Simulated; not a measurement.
# SnO: field gradients as cell or settings change, part 3 of 4

Aim: follow the field gradients at the nuclei of SnO through further changes. The cell is a COD entry. Its positions were relaxed in an earlier run. Planned: ions relaxed at fixed cell; functional r2SCAN at the relaxed positions; a check of algorithm with beta with ndim with xc with shift; a check of accuracy.

DFT, PBE, plane-wave PAW, default files, scalar-relativistic, frozen cores, as far as a step names no other. The steps go on from the part before.

## Step 4: Settings changed: scf.mixing.algorithm = anderson, scf.mixing.beta = 0.3, scf.mixing.ndim = 2, hamiltonian.xc = revpbe, kpoints.mp_grid.shift = [0.5, 0.5, 0.5]

The input, input.yaml:

```yaml
crystal:
  lattice:
    - [2.5, -2.86, 0.0]
    - [2.5, 2.86, 0.0]
    - [0.0, 0.0, 11.12]
  atoms:
    - { symbol: Sn, position: [6.44613e-05, -6.44613e-05, -0.0141813991] }
    - { symbol: Sn, position: [-6.44613e-05, 6.44613e-05, 0.4858186009] }
    - { symbol: Sn, position: [0.4996782207, 0.5003217793, 0.2711709667] }
    - { symbol: Sn, position: [0.5003217793, 0.4996782207, 0.7711709667] }
    - { symbol: O, position: [0.9998128461, 0.5000024912, 0.3785052162] }
    - { symbol: O, position: [0.0001871539, 0.4999975088, 0.8785052162] }
    - { symbol: O, position: [0.4999975088, 0.0001871539, 0.3785052162] }
    - { symbol: O, position: [0.5000024912, 0.9998128461, 0.8785052162] }
kpoints:
  mp_grid: { grid: [8, 8, 3], shift: [0.5, 0.5, 0.5] }
scf:
  occupations: { method: fermi_dirac, width: 0.02 }
  mixing: { algorithm: anderson, beta: 0.3, ndim: 2 }
hamiltonian:
  xc: revpbe
  pseudopotentials: { kind: paw, frozen_core: stored }
output:
  forces: true
  stress: true
  populations: true
  efg: { quadrupole_moments_barn: { Sn: -0.132, O: -0.02558 } }
```

On the command line:

```sh
$ dft run input.yaml --threads 1 --pin off --max-ram 3072MiB --backend cpu --events-out ev --progress --plain --runs-dir out
```

Standard output:

```text
Warning: RAYON_NUM_THREADS=1 ignored (pool sized by the plan → 1); use --threads N
Sn: output.efg is read without spin–orbit coupling, which moves field gradients at and beside such atoms by some per cent and up to a factor of two; PAW files take it under magnetization.noncollinear and magnetization.spin_orbit
Engine: dft, x86_64-unknown-linux-gnu
Pseudopotentials: kind: paw
Pseudopotential: Sn, paw, valence charge 14, recommended cutoff 420 eV (normal), Sn.paw
Pseudopotential: O, paw, valence charge 6, recommended cutoff 420 eV (normal), O.paw
Functional definition: revPBE
  parameter kappa = 1.245
  parameter beta = 0.06672455060314922
  exchange = pbe_x(kappa = kappa, mu = beta*pi^2/3)
  correlation = pbe_c(beta = beta)
Crystal: 8 atoms, lattice volume = 159.016 Å³
Basis set: ecut = 420 eV, 3129 PW (Γ), exchange–correlation on 54×54×150 points (8 copies of the dense FFT grid, shifted against one another)
Bands: 48, of which v1, the nominal top of the filled ones, is band 40 counted from 1 (39 counted from 0)
Symmetry: 4 space group operations
Space group: Cmc21 (ITA 36), of the structure as read, at distance tolerance 5.4e-5 Å
k-points: 40 of 192 (time reversal used)
Non-local potential: Sn, projectors of the file, l = 0: 2, l = 1: 2, l = 2: 2, l = 3: 2
Non-local potential: O, projectors of the file, l = 0: 2, l = 1: 2, l = 2: 1
PAW form: soft (Blöchl's): semilocal exchange-correlation on the pseudo side does not see the compensation charge
PAW frozen core: Sn, as the file was generated: the input asks for it (`frozen_core: stored`)
PAW frozen core: O, as the file was generated: the input asks for it (`frozen_core: stored`)
PAW one-centre angular grid: Sn, 590 points (default); XC on 64 Gauss nodes
PAW one-centre angular grid: O, 110 points (default); XC on 64 Gauss nodes
Initial density: superposition of atomic densities (neutral atoms: chi_scale 0, normalization atom), corrected by the library's trained network
Initial wavefunctions: pseudopotential atomic-orbital guess
Functional: x = revpbe(κ = 1.245, μ = 0.2195149727645171), c = pbe(β = 0.06672455060314922)
SCF iter   1: F=—  HF=-26395.446941 eV  |F-HF|=—  |Δ(HF+E_count)|=         —  Δρ=3.00e-3  dr2=1.28e-2  ethr=1.77e-3  ⟨swp⟩=6.5  Hψ=7488  notcnv=0
preconditioner: auto → Resta (q_TF=auto, 2.433 Å⁻¹)  ε∞=3.2  [insulator: Δε(μ)=1.110 eV  Ē_g=17.877 eV  σ=0.020 eV  W_gap=1.00  n_scr=42 (ndim 2)  ℏωp=26.3 eV  f_vac=0.058  D(μ)=0.00/eV (n_scr^D=0)  ε∞_Penn≈3.2]
SCF iter   2: F=—  HF=-26395.447674 eV  |F-HF|=—  |Δ(HF+E_count)|=   7.33e-4  Δρ=2.06e-3  dr2=5.54e-3  ethr=1.60e-5  ⟨swp⟩=2.0  Hψ=3208  notcnv=0  defer=126  κ⁻¹=1.0e0(r=1)
SCF iter   3: F=—  HF=-26395.449217 eV  |F-HF|=—  |Δ(HF+E_count)|=   1.54e-3  Δρ=1.10e-3  dr2=1.63e-3  ethr=6.92e-6  ⟨swp⟩=2.2  Hψ=2560  notcnv=0  defer=126  κ⁻¹=1.0e0(r=1)
SCF iter   4: F=—  HF=-26395.449881 eV  |F-HF|=—  |Δ(HF+E_count)|=   6.63e-4  Δρ=5.22e-4  dr2=4.95e-4  ethr=2.03e-6  ⟨swp⟩=2.0  Hψ=2145  notcnv=0  defer=126  κ⁻¹=1.0e0(r=1)
SCF iter   5: F=—  HF=-26395.450294 eV  |F-HF|=—  |Δ(HF+E_count)|=   4.13e-4  Δρ=2.41e-4  dr2=6.91e-5  ethr=6.19e-7  ⟨swp⟩=2.0  Hψ=2464  notcnv=0  defer=126  κ⁻¹=1.0e0(r=1)
SCF iter   6: F=—  HF=-26395.450346 eV  |F-HF|=—  |Δ(HF+E_count)|=   5.19e-5  Δρ=1.90e-4  dr2=3.89e-5  ethr=8.64e-8  ⟨swp⟩=2.1  Hψ=2147  notcnv=0  defer=126  κ⁻¹=1.0e0(r=1)
SCF iter   7: F=—  HF=-26395.450410 eV  |F-HF|=—  |Δ(HF+E_count)|=   6.35e-5  Δρ=8.39e-5  dr2=6.87e-6  ethr=4.87e-8  ⟨swp⟩=2.3  Hψ=2881  notcnv=0  defer=126  κ⁻¹=1.0e0(r=1)
SCF iter   8: F=—  HF=-26395.450415 eV  |F-HF|=—  |Δ(HF+E_count)|=   4.92e-6  Δρ=5.77e-5  dr2=3.61e-6  ethr=8.59e-9  ⟨swp⟩=2.0  Hψ=2314  notcnv=0  defer=126  κ⁻¹=1.0e0(r=1)
SCF iter   9: F=—  HF=-26395.450418 eV  |F-HF|=—  |Δ(HF+E_count)|=   2.98e-6  Δρ=2.61e-5  dr2=1.10e-6  ethr=4.52e-9  ⟨swp⟩=2.0  Hψ=2509  notcnv=0  defer=126  κ⁻¹=1.0e0(r=1)
SCF iter  10: F=—  HF=-26395.450418 eV  |F-HF|=—  |Δ(HF+E_count)|=   4.06e-7  Δρ=1.94e-5  dr2=6.47e-7  ethr=1.38e-9  ⟨swp⟩=2.0  Hψ=2200  notcnv=0  defer=126  κ⁻¹=1.0e0(r=1)
SCF iter  11: F=—  HF=-26395.450418 eV  |F-HF|=—  |Δ(HF+E_count)|=   3.43e-7  Δρ=1.32e-5  dr2=2.57e-7  ethr=8.09e-10  ⟨swp⟩=2.0  Hψ=2429  notcnv=0  defer=126  κ⁻¹=1.0e0(r=1)
SCF iter  12: F=—  HF=-26395.450418 eV  |F-HF|=—  |Δ(HF+E_count)|=   1.38e-7  Δρ=1.04e-5  dr2=1.57e-7  ethr=3.21e-10  ⟨swp⟩=1.9  Hψ=2020  notcnv=0  defer=126  κ⁻¹=1.0e0(r=1)
SCF iter  13: F=-26395.450419 eV  HF=-26395.450419 eV  |F-HF|=1.41e-7  |Δ(HF+E_count)|=   1.56e-7  Δρ=6.66e-6  dr2=6.05e-8  ethr=1.25e-10  ⟨swp⟩=9.8  Hψ=7456  notcnv=0
SCF 1 converged in 13 iterations: F = -26395.450419 eV  dr2 = 6.05e-8
SCF converged after 13 iterations
Stability not checked: this state was not tested for a lower state beside it, because the mixer in use, unlike msr1, does not test its closes by its own steps (another_mixer; see scf.mixing.algorithm and scf.lower_state_search)
Free energy (F): -26395.450419 eV
Harris-Foulkes:  -26395.450419 eV  (|F-HF|=1.41e-7)
Internal energy: -26395.450419 eV  (E = F + TS)
E sigma→0 (E₀):  -26395.450419 eV
Fermi energy:    8.678731 eV
--- Per-component energies (eV) ---
  E_band       = -483.033499
  E_kinetic    = 1447.179595
  E_local      = -6497.428706  (includes V_loc(G=0)·N_el)
  E_nonlocal   = 63.594522
  E_hartree    = 3411.257380
  E_xc         = -1828.458874
  E_vxc        = -758.922998  (∫ρ·V_xc dr)
  E_paw        = -17203.458421  (= ΣΔE_a)
  E_vpaw       = -1559.985677  (= ΣTr[D̂ρ^β])
  E_aug_tail   = 0.009569  (compensation charges beyond the density's cutoff)
  E_ewald      = -5788.145484
  E_smearing   = -0.000000  (= −TS)
  E_closure    = -0.000000  (closes the sum)
  Σ components = -26395.450419   (vs F -26395.450419, Δ=0.00e0)
--- Forces (eV/Å), atoms counted from 1 ---
  atom   1  Sn     0.00000000    -0.00002214     0.15051012
  atom   2  Sn     0.00000000     0.00002214     0.15051012
  atom   3  Sn     0.00000000    -0.00355306    -0.14858751
  atom   4  Sn     0.00000000     0.00355306    -0.14858751
  atom   5  O      0.00687512     0.00161630    -0.00096120
  atom   6  O     -0.00687512    -0.00161630    -0.00096120
  atom   7  O     -0.00687512     0.00161630    -0.00096120
  atom   8  O      0.00687512    -0.00161630    -0.00096120
  max |Σ_I F_I| component: 4.32e-7 eV/Å
--- Stress (GPa, compression-positive) ---
       14.883886       0.000000       0.000000
        0.000000      -4.389052       0.000000
        0.000000       0.000000       0.851424
  P = ⅓ Tr σ = 3.7821 GPa (37.821 kbar)
--- PAW observables at the nuclei: V_zz in 10²¹ V/m², potentials from the cell's mean, atoms counted from 1 ---
  atom   1  Sn V_zz =   -17.762487   η = 0.2520   by run symmetry: allowed   C_q = +56.6933 MHz
            electrostatic potential = -8171.342433 V   contact ρ = none
  atom   2  Sn V_zz =   -17.762487   η = 0.2520   by run symmetry: allowed   C_q = +56.6933 MHz
            electrostatic potential = -8171.342433 V   contact ρ = none
  atom   3  Sn V_zz =   -17.762433   η = 0.2518   by run symmetry: allowed   C_q = +56.6932 MHz
            electrostatic potential = -8171.341900 V   contact ρ = none
  atom   4  Sn V_zz =   -17.762433   η = 0.2518   by run symmetry: allowed   C_q = +56.6932 MHz
            electrostatic potential = -8171.341900 V   contact ρ = none
  atom   5  O  V_zz =    -5.148216   η = 0.4233   by run symmetry: allowed   C_q = +3.1843 MHz
            electrostatic potential = -624.014918 V   contact ρ = none
  atom   6  O  V_zz =    -5.148216   η = 0.4233   by run symmetry: allowed   C_q = +3.1843 MHz
            electrostatic potential = -624.014918 V   contact ρ = none
  atom   7  O  V_zz =    -5.148216   η = 0.4233   by run symmetry: allowed   C_q = +3.1843 MHz
            electrostatic potential = -624.014918 V   contact ρ = none
  atom   8  O  V_zz =    -5.148216   η = 0.4233   by run symmetry: allowed   C_q = +3.1843 MHz
            electrostatic potential = -624.014918 V   contact ρ = none
--- Band table (eV; the first three rows and the last of 40) ---
  k-point 0: bands = ["-13.5006", "-13.4983", "-13.1599", "-13.1581", "-13.1571", "-13.1489", "-13.1195", "-13.1174", "-13.1004", "-13.0988", "-13.0815", "-13.0768", "-13.0713", "-13.0634", "-13.0465", "-13.0459", "-13.0355", "-13.0337", "-13.0309", "-13.0287", "-11.5345", "-11.5271", "-9.0220", "-9.0219", "-0.1281", "0.4397", "2.4629", "2.5480", "2.5698", "2.6031", "2.6358", "4.0537", "4.7124", "4.7257", "5.1254", "5.1379", "6.2065", "6.2902", "6.6114", "8.1303", "10.2430", "10.7089", "11.2387", "12.1736", "12.5658", "12.5910", "12.6467", "13.3519"]
  k-point 1: bands = ["-13.4995", "-13.4995", "-13.1585", "-13.1585", "-13.1537", "-13.1537", "-13.1185", "-13.1185", "-13.0996", "-13.0996", "-13.0793", "-13.0793", "-13.0671", "-13.0671", "-13.0462", "-13.0462", "-13.0331", "-13.0331", "-13.0312", "-13.0312", "-11.5308", "-11.5308", "-9.0219", "-9.0219", "0.1103", "0.1103", "2.5589", "2.5589", "2.5784", "2.5784", "3.2495", "3.2495", "4.7192", "4.7192", "5.1317", "5.1317", "6.2756", "6.2756", "7.3950", "7.3950", "10.4767", "10.4767", "11.6993", "11.6993", "12.5339", "12.5339", "12.8492", "12.8492"]
  k-point 2: bands = ["-13.4919", "-13.4907", "-13.1787", "-13.1745", "-13.1497", "-13.1456", "-13.1282", "-13.1263", "-13.1187", "-13.1164", "-13.1014", "-13.1008", "-13.0796", "-13.0740", "-13.0419", "-13.0401", "-13.0377", "-13.0335", "-13.0247", "-13.0227", "-11.2810", "-11.2735", "-9.1954", "-9.1947", "0.0130", "0.4595", "2.3741", "2.4137", "2.6158", "2.9358", "2.9561", "3.3932", "4.5328", "4.7083", "4.9924", "5.0251", "5.7141", "6.0686", "6.7222", "8.0155", "10.3667", "10.9095", "11.2990", "11.6677", "12.4376", "12.4819", "12.8376", "13.3214"]
  k-point 39: bands = ["-13.4839", "-13.4839", "-13.4250", "-13.4250", "-13.1436", "-13.1436", "-13.1235", "-13.1235", "-13.1043", "-13.1043", "-13.0810", "-13.0810", "-13.0359", "-13.0359", "-13.0186", "-13.0186", "-13.0124", "-13.0124", "-13.0041", "-13.0041", "-10.1691", "-10.1691", "-9.6352", "-9.6352", "-0.5845", "-0.5845", "0.1562", "0.1562", "2.8714", "2.8714", "3.6726", "3.6726", "5.5758", "5.5758", "5.8363", "5.8363", "6.7170", "6.7170", "6.9606", "6.9606", "9.7369", "9.7369", "10.0707", "10.0707", "12.7528", "12.7528", "13.1766", "13.1766"]
--- Löwdin populations: 8 sites ---
  site symbol       q [e]
     0     Sn     13.1749
     1     Sn     13.1749
     2     Sn     13.1749
     3     Sn     13.1749
     4      O      6.7606
     5      O      6.7606
     6      O      6.7606
     7      O      6.7606
  spilling = 0.003226 (of n_electrons = 80.000000)
```

Wall time 75 s (1 thread of Intel Xeon at 2.50GHz (Skylake/Cascade Lake), shared host); peak memory 0.5 GiB.

State: gap on the mesh 1.09 eV, largest force 0.151 eV/Å, pressure 3.8 GPa.

Beside the values of step 2 (V_zz in 10²¹ V/m²):

```tsv
site	atoms	V_zz, PBE, rigid cores	V_zz, new settings	η, PBE, rigid cores	η, new settings
Sn	1, 2, 3, …	-17.54	-17.76	0.26	0.25
O	5, 6, 7, …	-5.15	-5.15	0.42	0.42
```

The sizes of the gradients above 0.15 moved by 1.3 % at Sn (-17.538 to -17.762).

(Continued in part 4 of 4.)
